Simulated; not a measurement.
# LiCl: biaxial against axial strain, part 2 of 4

The task, for LiCl: map the energy over biaxial and axial strain.

DFT PBEsol, scalar-relativistic, plane waves, PAW.

### Step 9. A further run, with the input changed

Contents of input.yaml:

```yaml
crystal:
  lattice:
    - [3.9248822083, 0.0, 0.0]
    - [-1.9624411042, 3.3990476993, 0.0]
    - [0.0, 0.0, 5.84858812]
  atoms:
    - { symbol: Li, position: [0.6666666667, 0.3333333333, 0.876017] }
    - { symbol: Li, position: [0.3333333333, 0.6666666667, 0.376017] }
    - { symbol: Cl, position: [0.6666666667, 0.3333333333, 0.498984] }
    - { symbol: Cl, position: [0.3333333333, 0.6666666667, 0.998984] }
basis:
  ecutwfc: 420
kpoints:
  mp_grid: { grid: [9, 9, 4] }
hamiltonian:
  xc: pbesol
scf:
  occupations: { method: gaussian, width: 0.05 }
  max_iter: 5
output:
  forces: true
  eigenvalues: true
  stress: true
```

On the command line:

```sh
$ dft run input.yaml --threads 1 --pin off --max-ram 1228MiB --backend cpu --events-out ev --progress --plain --runs-dir out
```

Standard output:

```text
Warning: RAYON_NUM_THREADS=1 ignored (pool sized by the plan → 1); use --threads N
Engine: dft, aarch64-unknown-linux-gnu
Pseudopotentials: kind: paw
Pseudopotential: Li, paw, valence charge 3, recommended cutoff 420 eV (normal), Li.paw
Pseudopotential: Cl, paw, valence charge 7, recommended cutoff 420 eV (normal), Cl.paw
Functional definition: PBEsol
  exchange = pbesol_x
  correlation = pbesol_c
Crystal: 4 atoms, lattice volume = 78.025 Å³
Basis set: ecut = 420 eV, 1519 PW (Γ), exchange–correlation on 54×54×80 points (8 copies of the dense FFT grid, shifted against one another)
Bands: 14, of which v1, the nominal top of the filled ones, is band 10 counted from 1 (9 counted from 0)
Symmetry: 12 space group operations
Space group: P63mc (ITA 186), of the structure as read, at distance tolerance 4.3e-5 Å
k-points: 36 of 324 (time reversal used)
Non-local potential: Li, projectors of the file, l = 0: 3, l = 1: 2, l = 2: 1
Non-local potential: Cl, projectors of the file, l = 0: 2, l = 1: 2, l = 2: 2
PAW form: soft (Blöchl's): semilocal exchange-correlation on the pseudo side does not see the compensation charge
PAW frozen core: Cl, regenerated for the run's functional, and the local potential with it (the file was generated under x = pbe(κ = 0.804, μ = 0.2195149727645171), c = pbe(β = 0.06672455060314922))
PAW one-centre angular grid: Li, 110 points (default); XC on 64 Gauss nodes
PAW one-centre angular grid: Cl, 110 points (default); XC on 64 Gauss nodes
Initial density: superposition of atomic densities (neutral atoms: chi_scale 0, normalization atom), corrected by the library's trained network
Initial wavefunctions: pseudopotential atomic-orbital guess
Functional: x = pbesol(κ = 0.804, μ = 0.12345679012345678), c = pbesol(β = 0.046)
SCF iter   1: F=—  HF=-2534.845000 eV  |F-HF|=—  |Δ(HF+E_count)|=         —  Δρ=3.08e-3  dr2=9.78e-3  ethr=1.77e-3  ⟨swp⟩=5.8  Hψ=2949  notcnv=0
preconditioner: auto → Resta (q_TF=auto, 2.174 Å⁻¹)  ε∞=2.8  [insulator: Δε(μ)=5.860 eV  Ē_g=12.613 eV  σ=0.050 eV  W_gap=1.00  n_scr=22 (ndim 8)  ℏωp=16.8 eV  f_vac=0.042  D(μ)=0.00/eV (n_scr^D=0)  ε∞_Penn≈2.8]
SCF iter   2: F=—  HF=-2534.840638 eV  |F-HF|=—  |Δ(HF+E_count)|=   4.36e-3  Δρ=1.36e-3  dr2=1.84e-3  ethr=4.89e-5  ⟨swp⟩=2.1  Hψ=1102  notcnv=0
SCF iter   3: F=—  HF=-2534.840219 eV  |F-HF|=—  |Δ(HF+E_count)|=   4.19e-4  Δρ=3.26e-4  dr2=5.74e-5  ethr=9.18e-6  ⟨swp⟩=3.0  Hψ=2772  notcnv=0
SCF iter   4: F=—  HF=-2534.840290 eV  |F-HF|=—  |Δ(HF+E_count)|=   7.16e-5  Δρ=1.25e-4  dr2=1.83e-5  ethr=2.87e-7  ⟨swp⟩=2.0  Hψ=1980  notcnv=0
SCF iter   5: F=—  HF=-2534.840287 eV  |F-HF|=—  |Δ(HF+E_count)|=   2.89e-6  Δρ=2.11e-5  dr2=5.40e-7  ethr=9.17e-8  ⟨swp⟩=1.0  Hψ=1382  notcnv=0
Error: did not converge after 5 iterations: dr2 = 5.40e-7 (threshold 1.00e-7), under the density mixer `msr1`, which `scf.mixing.algorithm: auto` chose by the deck's other keys (type `scf.mixing.algorithm: msr1` to keep it); raise `scf.max_iter`, which need not help a stalled SCF, or adjust the mixing (`scf.mixing`) or, under a smearing, its width (`scf.occupations.width`, in either direction: another width is another result); this SCF holds its density and magnetisation to the symmetry operations that it keeps, and cannot end on a state that breaks one of them: if the state sought breaks one, re-run with `crystal.symmetry.detect: false`, without `crystal.symmetry.time_reversal: true`, on a non-collinear deck whose state breaks time reversal, with `crystal.symmetry.time_reversal: false` beside it (there exact exchange or a DFT+U term alone can polarise the run; a magnetic state wants starting moments), where the deck allows it (that run may end on another state, and need not converge either); this run sums exchange and correlation on more points than the dense box has (`basis.xc_grid`), where a deck that converges on the dense box may not converge: try another level (where the key is left out runs that use forces, runs that use the stress, dielectric runs by a finite field, finite-displacement phonons, runs of phonons.displacement_patterns under a GGA or a meta-GGA, phonons by method: dfpt, dielectric runs by the response, runs on support functions, runs on PAW files under a meta-GGA or a hybrid on one, runs at kind: all_electron or under a hybrid on a GGA, runs under a text's formulas of a gradient, and runs on PAW files that evaluate rPW86 or Becke's exchange or LYP's correlation can take a finer level, which can go by the root key accuracy; a number is taken as typed), or, where it is served, `1`, the dense box, on which forces and the stress change with where the atoms sit on the grid; a lower level also moves a field's Born charges, by the response (dielectric, § Limitations, in the input reference) or by a finite field; under a meta-GGA, try another mixer (`scf.mixing.algorithm: anderson` or `broyden`); mind that the stability of the state on which such a run converges can go unchecked at the default of `scf.lower_state_search`; see `basis.xc_grid`, Limitations — the other mixer that `auto` picks from is left to try (`scf.mixing.algorithm: broyden`); it can need more iterations, either can converge an SCF that the other leaves open, and the two can end on different states; the input reference at `scf.mixing.algorithm` says more, and from which start to try it
```

Run time: 6.3 s. Hardware: 1 thread of Arm Neoverse N1, shared host; peak memory 0.3 GiB.

Residual by cycle in both runs. The quantity is the density residual dr2, in eV.

```csv
cycle,this run,step 8
1,0.00978,0.00978
2,0.00184,0.00184
3,5.7e-5,5.7e-5
4,1.8e-5,1.8e-5
5,5.4e-7,5.1e-7
6,-,7.2e-8
```

### Step 10. Reading the log

No self-consistency after 5 cycles. The density residual dr2 fell from 0.00978 to 5.4e-7 eV (threshold 1.0e-7) and was still falling. Nothing that it prints is a result.

In the input, scf.max_iter is 5. The run was allowed too few self-consistency cycles to reach its threshold.

Fix: delete scf.max_iter (the default then holds).

### Step 11. p = 0.000, q = 0.080

Contents of input.yaml:

```yaml
crystal:
  lattice:
    - [3.9248822083, 0.0, 0.0]
    - [-1.9624411042, 3.3990476993, 0.0]
    - [0.0, 0.0, 6.86573388]
  atoms:
    - { symbol: Li, position: [0.6666666667, 0.3333333333, 0.876017] }
    - { symbol: Li, position: [0.3333333333, 0.6666666667, 0.376017] }
    - { symbol: Cl, position: [0.6666666667, 0.3333333333, 0.498984] }
    - { symbol: Cl, position: [0.3333333333, 0.6666666667, 0.998984] }
basis:
  ecutwfc: 420
kpoints:
  mp_grid: { grid: [9, 9, 4] }
hamiltonian:
  xc: pbesol
scf:
  occupations: { method: gaussian, width: 0.05 }
output:
  forces: true
  stress: true
  eigenvalues: true
  write_density: true
  write_potential: true
  elf: true
  volumetric_format: npy
```

On the command line:

```sh
$ dft run input.yaml --threads 1 --pin off --max-ram 1228MiB --backend cpu --events-out ev --progress --plain --runs-dir out
```

Standard output, cut to the lines that bear on the results:

```text
Warning: RAYON_NUM_THREADS=1 ignored (pool sized by the plan → 1); use --threads N
[...]
Pseudopotentials: kind: paw
Pseudopotential: Li, paw, valence charge 3, recommended cutoff 420 eV (normal), Li.paw
Pseudopotential: Cl, paw, valence charge 7, recommended cutoff 420 eV (normal), Cl.paw
Functional definition: PBEsol
[...]
Crystal: 4 atoms, lattice volume = 91.595 Å³
[...]
  atom   4  Cl     0.00000000     0.00000000     0.04336792
[...]
--- Stress (GPa, compression-positive) ---
       -1.675650       0.000000       0.000000
        0.000000      -1.675650       0.000000
        0.000000       0.000000      -3.663749
  P = ⅓ Tr σ = -2.3384 GPa (-23.384 kbar)
--- Band table (eV; the first three rows and the last of 36) ---
  k-point 0: bands = ["-43.4401", "-43.4395", "-13.4578", "-13.2758", "-2.6851", "-1.1097", "-1.1097", "-1.0531", "-0.9195", "-0.9195", "4.5122", "6.9013", "8.5848", "8.7752"]
[...]
```

It took 11 s on 1 thread of Arm Neoverse N1, shared host; peak memory 0.34 GiB.

Density in a lattice plane of the grid's cell (edges 3.92 and 6.87 Å, at 0.333 of the third edge), which holds Li and Cl.

Ten even steps from ' ' (0.01 e/Å³) to '@' (6.16 e/Å³):
```
                  ....      
                --@@%%..    
                --@@%%..    
                  ..        
                            
                            
                            
              ....::::..    
              ..::::::::..  
            ..::::    ::..  
              ::::::::::..  
              ....::::..    
                            
                            
                            
                            
                            
                            
                            
                            
```
Columns run along the first of these edges and rows up along the second, over one cell in 14 and 20 even steps from the bottom left corner. Atoms in the plane (fractional): Li at (0.67, 0.88), Cl at (0.67, 0.50).

ELF in the same plane.

Ten even steps from ' ' (0.00) to '@' (0.99):
```
**########++::  ..++==    --
++********==..  ##@@@@++  ..
--==++++==::    %%@@@@++    
  ..::....      ..====      
                            
          ..::==++****++==::
::      ..--**##%%%%%%%%##++
==..    ::++##%%%%%%%%%%%%##
**::    --##%%%%##****%%%%%%
**::    ==##%%%%**--==##%%%%
**::    ==##%%%%##****%%%%%%
++..    ::**%%%%%%%%%%%%%%##
--      ..==**##%%%%%%####++
          ..::==++++++++==::
                ........    
  ......                    
::======--::              ..
==******++==::          ..::
**######**++--..        ..==
**########**--          ..==
```
Columns run along the first of these edges and rows up along the second, over one cell in 14 and 20 even steps from the bottom left corner. Atoms in the plane (fractional): Li at (0.67, 0.88), Cl at (0.67, 0.50).

Both are smooth fields of the valence electrons: close to the nuclei they are not physical.

Maxima of ELF outside the ion cores: 0.91 in the shell around Cl, 0.9 Å from Cl.

### Step 12. Point p = 0.080, q = -0.080

input.yaml: that of step 11 with these lines changed.

```diff
@@ -2,5 +2,5 @@
   lattice:
-    - [3.9248822083, 0.0, 0.0]
-    - [-1.9624411042, 3.3990476993, 0.0]
-    - [0.0, 0.0, 6.86573388]
+    - [4.238872785, 0.0, 0.0]
+    - [-2.1194363925, 3.6709715152, 0.0]
+    - [0.0, 0.0, 5.84858812]
   atoms:
```

On the command line:

```sh
$ dft run input.yaml --threads 1 --pin off --max-ram 1228MiB --backend cpu --events-out ev --progress --plain --runs-dir out
```

Standard output:

```text
[... 30 lines left out ...]
SCF 1 converged in 6 iterations: F = -2534.672658 eV  dr2 = 1.26e-8
SCF converged after 6 iterations
Free energy (F): -2534.672658 eV
Harris-Foulkes:  -2534.672658 eV  (|F-HF|=4.04e-8)
Internal energy: -2534.672658 eV  (E = F + TS)
E sigma→0 (E₀):  -2534.672658 eV
Fermi energy:    1.867709 eV
--- Per-component energies (eV) ---
  E_band       = -246.785001
  E_kinetic    = 365.104636
  E_local      = -846.668729  (includes V_loc(G=0)·N_el)
  E_nonlocal   = -8.409487
  E_hartree    = 265.883507
  E_xc         = -233.178080
  E_vxc        = -270.236521  (∫ρ·V_xc dr)
  E_paw        = -1323.069868  (= ΣΔE_a)
  E_vpaw       = -18.343006  (= ΣTr[D̂ρ^β])
  E_aug_tail   = 0.000215  (compensation charges beyond the density's cutoff)
  E_ewald      = -754.491717
  E_core_change = 0.156864  (= ΣΔE_core)
  E_smearing   = -0.000000  (= −TS)
  E_closure    = 0.000000  (closes the sum)
  Σ components = -2534.672658   (vs F -2534.672658, Δ=0.00e0)
--- Forces (eV/Å), atoms counted from 1 ---
  atom   1  Li     0.00000000     0.00000000     0.50622690
  atom   2  Li     0.00000000    -0.00000000     0.50622690
  atom   3  Cl     0.00000000    -0.00000000    -0.50626372
  atom   4  Cl    -0.00000000     0.00000000    -0.50626372
  max |Σ_I F_I| component: 7.36e-5 eV/Å
--- Stress (GPa, compression-positive) ---
       -3.320000       0.000000       0.000000
        0.000000      -3.320000       0.000000
        0.000000       0.000000       2.071918
  P = ⅓ Tr σ = -1.5227 GPa (-15.227 kbar)
--- Band table (eV; the first three rows and the last of 36) ---
  k-point 0: bands = ["-43.3817", "-43.3799", "-13.4554", "-13.0914", "-2.7746", "-1.4653", "-1.4653", "-0.9679", "-0.9679", "-0.8374", "4.5728", "6.8335", "8.4082", "8.4082"]
  k-point 1: bands = ["-43.3815", "-43.3802", "-13.4062", "-13.1493", "-2.5230", "-1.3953", "-1.3953", "-1.1690", "-1.0435", "-1.0435", "4.9784", "6.6046", "8.3426", "8.3426"]
  k-point 2: bands = ["-43.3808", "-43.3808", "-13.2820", "-13.2820", "-1.8825", "-1.8825", "-1.2222", "-1.2222", "-1.2222", "-1.2222", "5.8701", "5.8701", "8.5314", "8.5314"]
  k-point 35: bands = ["-43.3805", "-43.3805", "-13.1790", "-13.1790", "-2.3750", "-2.3750", "-2.0011", "-2.0011", "-1.0836", "-1.0836", "7.5984", "7.5984", "7.6998", "7.6998"]
```

It took 11 s on 1 thread of Arm Neoverse N1, shared host; peak memory 0.34 GiB.

Density in a lattice plane of the grid's cell (edges 4.24 and 5.85 Å, at 0.333 of the third edge), which holds Li and Cl.

Ten even steps from ' ' (0.01 e/Å³) to '@' (7.13 e/Å³):
```
                      ..::..        
                    ..**@@**..      
                    ..**@@**..      
                      ..::..        
                                    
                                    
                      ......        
                    ..::::::....    
                  ..::::..::::..    
                  ..::..  ..::..    
                  ..::....::::..    
                  ....::::::....    
                      ......        
                                    
                                    
                                    
                                    
                                    
                                    
                                    
```
Columns run along the first of these edges and rows up along the second, over one cell in 18 and 20 even steps from the bottom left corner. Atoms in the plane (fractional): Li at (0.67, 0.88), Cl at (0.67, 0.50).

ELF in the same plane.

Ten even steps from '0' (0.01) to '9' (1.00):
```
667776531026872014
566666420069996002
244544210059995000
012221000003530000
000000001111111110
000000024677777641
200000246888888764
410001467888888876
520002578886568887
630003678874247887
620002678886568887
510001478888888887
200000257888888775
000000024677777541
000000001234443210
012221000000000000
234443210000000001
456665421000000012
566766542000000024
677776642000000024
```
Columns run along the first of these edges and rows up along the second, over one cell in 18 and 20 even steps from the bottom left corner. Atoms in the plane (fractional): Li at (0.67, 0.88), Cl at (0.67, 0.50).

Both are smooth fields of the valence electrons: close to the nuclei they are not physical.

The highest ELF values outside the cores: 0.89 in the shell around Cl, 1.0 Å from Cl.

### Step 13. Changed: xc revpbe, ecutwfc left out

input.yaml: that of step 12 with these lines changed.

```diff
@@ -10,4 +10,2 @@
     - { symbol: Cl, position: [0.3333333333, 0.6666666667, 0.998984] }
-basis:
-  ecutwfc: 420
 kpoints:
@@ -15,3 +13,3 @@
 hamiltonian:
-  xc: pbesol
+  xc: revpbe
 scf:
@@ -20,7 +18,3 @@
   forces: true
+  eigenvalues: true
   stress: true
-  eigenvalues: true
-  write_density: true
-  write_potential: true
-  elf: true
-  volumetric_format: npy
```

On the command line:

```sh
$ dft run input.yaml --threads 1 --pin off --max-ram 1228MiB --backend cpu --events-out ev --progress --plain --runs-dir out
```

Standard output, cut to the lines that bear on the results:

```text
Warning: RAYON_NUM_THREADS=1 ignored (pool sized by the plan → 1); use --threads N
[...]
Pseudopotentials: kind: paw
Pseudopotential: Li, paw, valence charge 3, recommended cutoff 420 eV (normal), Li.paw
Pseudopotential: Cl, paw, valence charge 7, recommended cutoff 420 eV (normal), Cl.paw
Functional definition: revPBE
[...]
Crystal: 4 atoms, lattice volume = 91.009 Å³
[...]
  atom   4  Cl    -0.00000000     0.00000000    -0.53529482
[...]
--- Stress (GPa, compression-positive) ---
       -1.583662      -0.000000       0.000000
        0.000000      -1.583662      -0.000000
        0.000000      -0.000000       4.443616
  P = ⅓ Tr σ = 0.4254 GPa (4.254 kbar)
--- Band table (eV; the first three rows and the last of 36) ---
  k-point 0: bands = ["-44.0556", "-44.0540", "-13.3287", "-12.9760", "-2.5533", "-1.3077", "-1.3077", "-0.8288", "-0.8288", "-0.6980", "5.1666", "7.3242", "8.8382", "8.8382"]
[...]
```

Wall time 7.9 s (1 thread of Arm Neoverse N1, shared host); peak memory 0.34 GiB.

| run | ending | energy change | pressure (GPa) | gap (eV) | force (eV/Å) | cycles | time |
| --- | --- | --- | --- | --- | --- | --- | --- |
| step 12 | converged | - | -1.5 | 5.41 | 0.51 | 6 | 11 s |
| variant | converged | not comparable | 0.4 | 5.86 | 0.54 | 6 | 7.9 s |

A change of functional puts the total energy on another scale; the pressure goes from -1.5 to 0.4 GPa, the gap on the mesh goes from 5.41 to 5.86 eV and the largest force goes from 0.51 to 0.54 eV/Å. At this fixed cell a higher pressure means that this functional prefers a larger volume than the reference.

### Step 14. p = 0.080, q = 0.000

input.yaml: that of step 12 with these lines changed.

```diff
@@ -4,3 +4,3 @@
     - [-2.1194363925, 3.6709715152, 0.0]
-    - [0.0, 0.0, 5.84858812]
+    - [0.0, 0.0, 6.357161]
   atoms:
@@ -22,5 +22 @@
   eigenvalues: true
-  write_density: true
-  write_potential: true
-  elf: true
-  volumetric_format: npy
```

On the command line:

```sh
$ dft run input.yaml --threads 1 --pin off --max-ram 1228MiB --backend cpu --events-out ev --progress --plain --runs-dir out
```

Standard output, cut to the lines that bear on the results:

```text
[...]
SCF converged after 6 iterations
Free energy (F): -2534.652289 eV
[...]
E sigma→0 (E₀):  -2534.652289 eV
Fermi energy:    1.294519 eV
[...]
--- Forces (eV/Å), atoms counted from 1 ---
  atom   1  Li     0.00000000    -0.00000000     0.09453971
  atom   2  Li     0.00000000     0.00000000     0.09453971
  atom   3  Cl     0.00000000     0.00000000    -0.09455580
  atom   4  Cl     0.00000000    -0.00000000    -0.09455580
[...]
--- Stress (GPa, compression-positive) ---
       -3.724261      -0.000000       0.000000
       -0.000000      -3.724261       0.000000
        0.000000      -0.000000      -2.292471
  P = ⅓ Tr σ = -3.2470 GPa (-32.470 kbar)
--- Band table (eV; the first three rows and the last of 36) ---
  k-point 0: bands = ["-44.0822", "-44.0814", "-13.7503", "-13.5118", "-2.9813", "-1.7347", "-1.7347", "-1.4143", "-1.4143", "-1.3279", "3.9170", "6.1697", "8.0586", "8.0586"]
[...]
```

Wall time 11 s (1 thread of Arm Neoverse N1, shared host); peak memory 0.35 GiB.

(Continued in part 3 of 4.)
